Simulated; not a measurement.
**C₄H₄F₄: single points with varied inputs**

Aim: run C₄H₄F₄ under a spread of inputs, and see what each costs and gives.

The runs use an electronic-structure code, Gaussian basis; the settings change from run to run.

### 1 The molecule

The structure was relaxed beforehand with PBE0-D4 in a triple-zeta def2 set.

12 atoms, charge 0, spin multiplicity 1.

Atoms are counted from 1 here; the program's logs count them from 0.

Bond lengths: F1–C2 1.356 Å, C2–F3 1.360 Å, C2–C4 1.498 Å, C2–H9 1.094 Å, C4–C5 1.324 Å, C4–H10 1.084 Å, C5–C6 1.498 Å, C5–H11 1.084 Å, C6–F7 1.360 Å, C6–F8 1.356 Å, C6–H12 1.094 Å. Angles: F1–C2–F3 107.4°, F1–C2–C4 109.2°, F1–C2–H9 108.0°, F3–C2–C4 110.8°, F3–C2–H9 107.6°, C4–C2–H9 113.7°, C2–C4–C5 125.2°, C2–C4–H10 114.7°, C5–C4–H10 120.1°, C4–C5–C6 125.2°, C4–C5–H11 120.1°, C6–C5–H11 114.7°, C5–C6–F7 110.8°, C5–C6–F8 109.2°, C5–C6–H12 113.7°, F7–C6–F8 107.4°, F7–C6–H12 107.6°, F8–C6–H12 108.0°.

### 2 PBE0-DH/def2-TZVPP

in.yaml

```yaml
crystal:
  periodic: [false, false, false]
  atoms:
    - {symbol: F, position_ang: [2.331280, 0.914686, 1.299882]}
    - {symbol: C, position_ang: [1.065628, 0.824387, 0.820704]}
    - {symbol: F, position_ang: [0.260163, 0.485993, 1.863519]}
    - {symbol: C, position_ang: [1.018703, -0.221667, -0.250218]}
    - {symbol: C, position_ang: [-0.085988, -0.749780, -0.753416]}
    - {symbol: C, position_ang: [-1.480484, -0.386039, -0.345322]}
    - {symbol: F, position_ang: [-1.644146, 0.964499, -0.333113]}
    - {symbol: F, position_ang: [-2.355362, -0.891372, -1.250218]}
    - {symbol: H, position_ang: [0.761990, 1.817748, 0.477517]}
    - {symbol: H, position_ang: [1.988440, -0.537672, -0.618467]}
    - {symbol: H, position_ang: [-0.022311, -1.514205, -1.519877]}
    - {symbol: H, position_ang: [-1.760913, -0.761777, 0.643007]}
basis:
  gaussian: {orbitals: def2-TZVPP}
hamiltonian: {xc: {name: PBE0-DH}}
```

Command:

```sh
dft run in.yaml --threads 4 --pin off --events-out ev --progress --plain --max-ram 11315MiB
```

Log:

```text
Functional definition: PBE0-DH
  name "PBE0-DH"
  cite "Brémond & Adamo, J. Chem. Phys. 135, 024106 (2011) doi:10.1063/1.3604569"
  cite "Perdew, Burke & Ernzerhof, Phys. Rev. Lett. 77, 3865 (1996) doi:10.1103/PhysRevLett.77.3865"
  parameter a = 1/2
  parameter c = 1/8
  exchange = (1 - a)*pbe_x + a*exact_x
  correlation = (1 - c)*pbe_c + c*(mp2_os + mp2_ss)
1931 factors; integrals over basis functions are off by at most 9.6e-4 eV
mean field evaluation 1: about -15060.4064 eV, gradient 4.6e1 eV
mean field evaluation 2: about -15060.5890 eV, gradient 4.6e1 eV
mean field evaluation 4: about -15064.2159 eV, gradient 4.6e0 eV
mean field evaluation 8: about -15064.2576 eV, gradient 3.6e-1 eV
mean field evaluation 16: about -15064.2578 eV, gradient 6.7e-5 eV
mean field -15064.25777395 eV, -553.6012622721 hartree, gradient 4.2e-6 eV, S^2 0.000000; 0 other end points of the search recorded, 0 dependent functions left out
8 core orbitals not correlated: weight in the atoms' cores, before any rotation towards them, 1.000 or more for the frozen orbitals, at most 0.000 for the correlated occupied ones
reference -15064.25779010 eV, -553.6012628654 hartree; 24, 24 occupied and 272, 272 virtual orbitals, 1931 factors
second order -53.31540775 eV of doubles, -0.00000000 eV of singles
Total energy: -15070.92221607 eV, -553.8461760025 hartree
```

It took 9.5 s on 4 threads of Arm Neoverse V2, shared host; peak memory 1 GiB.

### 3 CCSD(T)/6-31G

Options: a grid of angular degree 47, relativity set to scalar.

Changes to in.yaml since step 2:

```diff
@@ -16,3 +16,4 @@
 basis:
-  gaussian: {orbitals: def2-TZVPP}
-hamiltonian: {xc: {name: PBE0-DH}}
+  gaussian: {orbitals: 6-31G, final_grid: {core_spheres: 20, valence_spheres: 16, degree: 47}}
+hamiltonian: {xc: {name: HF}, pseudopotentials: {relativity: scalar}}
+correlation: {method: ccsd_t}
```

Launched as before.

Log (excerpt; [...] marks lines left out):

```text
Functional definition: HF
  name "HF"
  cite "Fock, Z. Phys. 61, 126 (1930) doi:10.1007/BF01340294"
  parent pbe
[...]
936 factors; integrals over basis functions are off by at most 2.1e-4 eV
[...]
mean field -15013.39244019 eV, -551.7319957339 hartree, gradient 1.5e-6 eV, S^2 0.000000; 0 other end points of the search recorded, 0 dependent functions left out; unrestricted orbitals would lower it
8 core orbitals not correlated: weight in the atoms' cores, before any rotation towards them, 1.000 or more for the frozen orbitals, at most 0.000 for the correlated occupied ones
reference -15013.39244019 eV, -551.7319957339 hartree; 24, 24 occupied and 48, 48 virtual orbitals, 936 factors
second order -22.43726230 eV of doubles, -0.00000000 eV of singles
cycle   1  -22.49507495 eV  change   -5.8e-2 eV  update   1.2e-1
[...]
cycle   8  -23.36721978 eV  change    5.5e-5 eV  update   3.9e-5
perturbative correction -0.51191846 eV, -0.0188126564 hartree
Total energy: -15037.27157843 eV, -552.6095378785 hartree
Relativity: scalar
```

It took 3.2 s on 4 threads of Arm Neoverse V2, shared host; peak memory 0.32 GiB.

T1 0.011.

### 4 B2GP-PLYP/6-31G*

Options: unrestricted orbitals.

Changes to in.yaml since step 3:

```diff
@@ -16,4 +16,4 @@
 basis:
-  gaussian: {orbitals: 6-31G, final_grid: {core_spheres: 20, valence_spheres: 16, degree: 47}}
-hamiltonian: {xc: {name: HF}, pseudopotentials: {relativity: scalar}}
-correlation: {method: ccsd_t}
+  gaussian: {orbitals: "6-31G*"}
+magnetization: {spin_polarized: true, initial_magnetization: 0}
+hamiltonian: {xc: {name: B2GP-PLYP}}
```

Same command.

Log (excerpt; [...] marks lines left out):

```text
Functional definition: B2GP-PLYP
  name "B2GP-PLYP"
  cite "Karton, Tarnopolsky, Lamère, Schatz & Martin, J. Phys. Chem. A 112, 12868 (2008) doi:10.1021/jp801805p"
  cite "Becke, Phys. Rev. A 38, 3098 (1988) doi:10.1103/PhysRevA.38.3098"
  cite "Lee, Yang & Parr, Phys. Rev. B 37, 785 (1988) doi:10.1103/PhysRevB.37.785"
[...]
1210 factors; integrals over basis functions are off by at most 1.4e-3 eV
[...]
mean field -15049.53402106 eV, -553.0601743333 hartree, gradient 9.8e-6 eV, S^2 0.000000; 2 other end points of the search recorded, 0 dependent functions left out
8 core orbitals not correlated: weight in the atoms' cores, before any rotation towards them, 1.000 or more for the frozen orbitals, at most 0.000 for the correlated occupied ones
reference -15049.53409679 eV, -553.0601771163 hartree; 24, 24 occupied and 96, 96 virtual orbitals, 1210 factors
second order -37.02321568 eV of doubles, -0.00000000 eV of singles
Total energy: -15062.86245443 eV, -553.5499852254 hartree
```

Wall time 4.2 s (4 threads of Arm Neoverse V2, shared host); peak memory 0.42 GiB.

⟨S²⟩ 0.000.

### 5 B3LYP5/aug-cc-pVTZ

Options: atoms shaken by 0.03 Å.

in.yaml

```yaml
crystal:
  periodic: [false, false, false]
  atoms:
    - {symbol: F, position_ang: [2.321180, 0.895860, 1.305149]}
    - {symbol: C, position_ang: [1.062246, 0.853359, 0.841909]}
    - {symbol: F, position_ang: [0.232660, 0.531803, 1.830177]}
    - {symbol: C, position_ang: [1.017705, -0.242207, -0.281808]}
    - {symbol: C, position_ang: [-0.098133, -0.721981, -0.744292]}
    - {symbol: C, position_ang: [-1.436517, -0.380610, -0.350516]}
    - {symbol: F, position_ang: [-1.628235, 0.981779, -0.326448]}
    - {symbol: F, position_ang: [-2.331666, -0.945759, -1.252676]}
    - {symbol: H, position_ang: [0.750337, 1.819671, 0.474491]}
    - {symbol: H, position_ang: [1.996288, -0.601098, -0.597869]}
    - {symbol: H, position_ang: [-0.042009, -1.542008, -1.451232]}
    - {symbol: H, position_ang: [-1.786925, -0.752284, 0.599456]}
basis:
  gaussian: {orbitals: aug-cc-pVTZ}
hamiltonian: {xc: {name: B3LYP5}}
output: {forces: true}
```

Launched as before.

Log (excerpt; [...] marks lines left out):

```text
Functional definition: B3LYP5
  name "B3LYP5"
  cite "Stephens, Devlin, Chabalowski & Frisch, J. Phys. Chem. 98, 11623 (1994) doi:10.1021/j100096a001"
  cite "Becke, Phys. Rev. A 38, 3098 (1988) doi:10.1103/PhysRevA.38.3098"
  cite "Lee, Yang & Parr, Phys. Rev. B 37, 785 (1988) doi:10.1103/PhysRevB.37.785"
  cite "Vosko, Wilk & Nusair, Can. J. Phys. 58, 1200 (1980) doi:10.1139/p80-159"
[...]
1868 factors; their error is unknown
[...]
mean field -15079.17587282 eV, -554.1494922937 hartree, gradient 2.5e-5 eV, S^2 0.000000; 0 other end points of the search recorded, 0 dependent functions left out
[...]
reference -15079.17619319 eV, -554.1495040669 hartree; 32, 32 occupied and 428, 428 virtual orbitals, 1868 factors
Total energy: -15079.17619319 eV, -554.1495040669 hartree
Atom 0 at     2.321180     0.895860     1.305149 Å, force     0.752276     0.265212     0.533323 eV/Å
[...]
Atom 2 at     0.232660     0.531803     1.830177 Å, force    -0.705377    -0.447535     1.338822 eV/Å
Atom 3 at     1.017705    -0.242207    -0.281808 Å, force     1.279515     1.614285     1.744190 eV/Å
Atom 4 at    -0.098133    -0.721981    -0.744292 Å, force     0.716915    -1.651811    -1.194887 eV/Å
Atom 5 at    -1.436517    -0.380610    -0.350516 Å, force    -2.218878     0.276381     0.185179 eV/Å
Atom 6 at    -1.628235     0.981779    -0.326448 Å, force    -0.131731    -0.040085    -0.244454 eV/Å
Atom 7 at    -2.331666    -0.945759    -1.252676 Å, force     0.200580     0.470997    -0.073595 eV/Å
Atom 8 at     0.750337     1.819671     0.474491 Å, force     0.209209     0.471096    -0.108137 eV/Å
Atom 9 at     1.996288    -0.601098    -0.597869 Å, force    -0.287818     0.095019    -0.025654 eV/Å
Atom 10 at    -0.042009    -1.542008    -1.451232 Å, force    -0.088036     0.062300    -0.114002 eV/Å
Atom 11 at    -1.786925    -0.752284     0.599456 Å, force     0.244447    -0.100138     0.531323 eV/Å
Dipole moment:     0.241463    -0.168897    -0.119324 e Å
```

Run time: 17 s. Hardware: 4 threads of Arm Neoverse V2, shared host; peak memory 2.6 GiB.

Largest force 2.766 eV/Å, dipole 1.53 D.

### 6 B3LYP/def2-TZVPP

This run has atoms shaken by 0.15 Å, D3(BJ) dispersion.

in.yaml

```yaml
crystal:
  periodic: [false, false, false]
  atoms:
    - {symbol: F, position_ang: [2.423043, 0.837383, 1.500522]}
    - {symbol: C, position_ang: [1.018349, 0.771179, 0.941841]}
    - {symbol: F, position_ang: [0.220489, 0.172004, 2.000601]}
    - {symbol: C, position_ang: [0.870888, -0.121619, -0.224802]}
    - {symbol: C, position_ang: [-0.262282, -0.649983, -0.826254]}
    - {symbol: C, position_ang: [-1.386000, -0.198171, -0.481717]}
    - {symbol: F, position_ang: [-1.682059, 1.156164, -0.254568]}
    - {symbol: F, position_ang: [-2.343695, -0.529765, -1.226633]}
    - {symbol: H, position_ang: [0.712902, 1.748142, 0.376762]}
    - {symbol: H, position_ang: [1.738771, -0.538623, -0.813833]}
    - {symbol: H, position_ang: [-0.283646, -1.603255, -1.451995]}
    - {symbol: H, position_ang: [-2.009285, -0.690193, 0.728922]}
basis:
  gaussian: {orbitals: def2-TZVPP}
hamiltonian: {xc: {name: B3LYP}, dispersion: d3bj}
```

The command is unchanged.

Log (excerpt; [...] marks lines left out):

```text
Functional definition: B3LYP
  name "B3LYP"
  cite "Stephens, Devlin, Chabalowski & Frisch, J. Phys. Chem. 98, 11623 (1994) doi:10.1021/j100096a001"
  cite "Becke, Phys. Rev. A 38, 3098 (1988) doi:10.1103/PhysRevA.38.3098"
  cite "Lee, Yang & Parr, Phys. Rev. B 37, 785 (1988) doi:10.1103/PhysRevB.37.785"
  cite "Vosko, Wilk & Nusair, Can. J. Phys. 58, 1200 (1980) doi:10.1139/p80-159"
[...]
1580 factors; their error is unknown
[...]
mean field -15081.84572103 eV, -554.2476074056 hartree, gradient 2.4e-5 eV, S^2 0.000000; 0 other end points of the search recorded, 0 dependent functions left out
reference -15081.84596341 eV, -554.2476163129 hartree; 32, 32 occupied and 272, 272 virtual orbitals, 1580 factors
Total energy: -15082.26019260 eV, -554.2628389550 hartree
```

Run time: 3.9 s. Hardware: 4 threads of Arm Neoverse V2, shared host; peak memory 0.69 GiB.

### 7 r2SCANh/STO-3G

Set apart from the defaults: coordinates scaled by 0.96, D4 dispersion.

in.yaml

```yaml
crystal:
  periodic: [false, false, false]
  atoms:
    - {symbol: F, position_ang: [2.238029, 0.878099, 1.247886]}
    - {symbol: C, position_ang: [1.023003, 0.791411, 0.787876]}
    - {symbol: F, position_ang: [0.249757, 0.466554, 1.788978]}
    - {symbol: C, position_ang: [0.977955, -0.212800, -0.240209]}
    - {symbol: C, position_ang: [-0.082548, -0.719789, -0.723280]}
    - {symbol: C, position_ang: [-1.421265, -0.370597, -0.331509]}
    - {symbol: F, position_ang: [-1.578380, 0.925919, -0.319789]}
    - {symbol: F, position_ang: [-2.261148, -0.855717, -1.200209]}
    - {symbol: H, position_ang: [0.731511, 1.745038, 0.458416]}
    - {symbol: H, position_ang: [1.908902, -0.516165, -0.593728]}
    - {symbol: H, position_ang: [-0.021419, -1.453636, -1.459082]}
    - {symbol: H, position_ang: [-1.690477, -0.731306, 0.617286]}
basis:
  gaussian: {orbitals: STO-3G}
hamiltonian: {xc: {name: r2SCANh}, dispersion: d4}
output: {forces: true}
```

The command is unchanged.

Log (excerpt; [...] marks lines left out):

```text
Functional definition: r2SCANh
  name "r2SCANh"
  cite "Bursch, Neugebauer, Ehlert & Grimme, J. Chem. Phys. 156, 134105 (2022) doi:10.1063/5.0086040"
  cite "Furness, Kaplan, Ning, Perdew & Sun, J. Phys. Chem. Lett. 11, 8208 (2020) doi:10.1021/acs.jpclett.0c02405"
  cite "Furness, Kaplan, Ning, Perdew & Sun, J. Phys. Chem. Lett. 11, 9248 (2020) doi:10.1021/acs.jpclett.0c03077"
  parent r2scan
[...]
654 factors; integrals over basis functions are off by at most 3.6e-5 eV
[...]
mean field -14862.45633531 eV, -546.1851961880 hartree, gradient 9.3e-6 eV, S^2 0.000000; 0 other end points of the search recorded, 0 dependent functions left out
[...]
reference -14862.45633949 eV, -546.1851963415 hartree; 32, 32 occupied and 12, 12 virtual orbitals, 654 factors
Total energy: -14862.52251783 eV, -546.1876283507 hartree
[...]
Atom 2 at     0.249757     0.466554     1.788978 Å, force    -4.378651    -1.696726     5.064349 eV/Å
Atom 3 at     0.977955    -0.212800    -0.240209 Å, force     1.879760    -0.422336    -1.471293 eV/Å
Atom 4 at    -0.082548    -0.719789    -0.723280 Å, force     0.506239    -2.070950    -1.144290 eV/Å
Atom 5 at    -1.421265    -0.370597    -0.331509 Å, force     0.183028    -0.713218     1.424643 eV/Å
Atom 6 at    -1.578380     0.925919    -0.319789 Å, force    -0.576634     6.873579     0.331205 eV/Å
Atom 7 at    -2.261148    -0.855717    -1.200209 Å, force    -4.525603    -2.898913    -4.583338 eV/Å
Atom 8 at     0.731511     1.745038     0.458416 Å, force    -1.262372     3.493889    -1.896240 eV/Å
Atom 9 at     1.908902    -0.516165    -0.593728 Å, force     2.379277    -0.771938    -0.887209 eV/Å
Atom 10 at    -0.021419    -1.453636    -1.459082 Å, force     0.142617    -1.865435    -1.882103 eV/Å
Atom 11 at    -1.690477    -0.731306     0.617286 Å, force    -0.450365    -1.675900     3.793816 eV/Å
Dipole moment:     0.088002    -0.090962    -0.095887 e Å
```

It took 1.4 s on 4 threads of Arm Neoverse V2, shared host.

Largest force 7.064 eV/Å, dipole 0.76 D.

(Continued in part 2 of 2.)
